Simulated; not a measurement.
Program: an electronic-structure code.

The input (input.yaml):

```yaml
accuracy: low
crystal:
  lattice:
    - [-8.10627, 0.0, 0.0]
    - [0.0, -8.116502, 0.0]
    - [-0.021072, 0.0, 11.467408]
  atoms:
    - { symbol: Rb, position: [0.52298109, 0.48934874, 0.48125104] }
    - { symbol: In, position: [0.01653679, 0.49979281, 0.22414765] }
    - { symbol: Br, position: [0.74668775, 0.28356048, 0.2903797] }
    - { symbol: Br, position: [1.06235033, 0.5577034, 0.46724553] }
    - { symbol: Br, position: [0.73151495, 0.74445756, 0.28983989] }
    - { symbol: Rb, position: [0.54653814, 0.50541447, 1.04564367] }
    - { symbol: In, position: [0.01328399, 0.50068378, 0.70017985] }
    - { symbol: Br, position: [0.82853772, 0.27104761, 0.74057221] }
    - { symbol: Br, position: [0.93968832, 0.54037518, 0.99192669] }
    - { symbol: Br, position: [0.76430745, 0.73672796, 0.70584505] }
    - { symbol: Rb, position: [-0.01314398, -0.05663295, 0.45333064] }
    - { symbol: In, position: [0.5058633, 0.01465222, 0.23847007] }
    - { symbol: Br, position: [0.29347416, 0.7466914, 0.19270911] }
    - { symbol: Br, position: [0.40837648, -0.05749858, 0.51297759] }
    - { symbol: Br, position: [0.31489613, 0.25308159, 0.23067203] }
    - { symbol: Rb, position: [-0.07365653, -0.05502749, 1.011696] }
    - { symbol: In, position: [0.45182633, 0.02995744, 0.7467589] }
    - { symbol: Br, position: [0.11831533, 0.86697324, 0.7316194] }
    - { symbol: Br, position: [0.54999999, -0.09292278, 1.00585037] }
    - { symbol: Br, position: [0.34904542, 0.47347565, 0.77909543] }
    - { symbol: H, position: [0.66336567, 0.14197635, 0.73777954], spin: 1.0 }
magnetization:
  spin_polarized: true
basis:
  ecutwfc: 420.0
kpoints:
  mp_grid: { grid: [2, 2, 1] }
hamiltonian:
  xc: pbesol
scf:
  occupations: { method: fermi_dirac, width: 0.05 }
  lower_state_search: "off"
  max_iter: 2
md:
  timestep: 0.5
  n_steps: 25
  ensemble: nvt_langevin
  temperature: 1680.0
  initial_velocities: maxwell_boltzmann
  seed: 270254
  friction: 0.02
```

Command:

```bash
$ dft run input.yaml --threads 4 --pin off --max-ram 10240MiB --backend cpu --events-out ev --progress --plain --runs-dir out
```

Q: What happens when this is run?

A: The run did not converge.

```
[...]
Error: did not converge after 2 iterations: dr2 = 5.26e0 (threshold 1.00e-7), under the density mixer `msr1`, which `scf.mixing.algorithm: auto` chose by the deck's other keys (type `scf.mixing.algorithm: msr1` to keep it); raise `scf.max_iter`, which need not help a stalled SCF, or adjust the mixing (`scf.mixing`) or, under a smearing, its width (`scf.occupations.width`, in either direction: another width is another result); this run sums exchange and correlation on more points than the dense …
```

Timing: the run behind this (21 atoms in its input, 2 SCF iterations) lasted 4 s of wall time on 4 threads of Intel Xeon Platinum 8375C (Ice Lake), with a peak memory of 2 GiB. The host was shared, and the program was a development build.
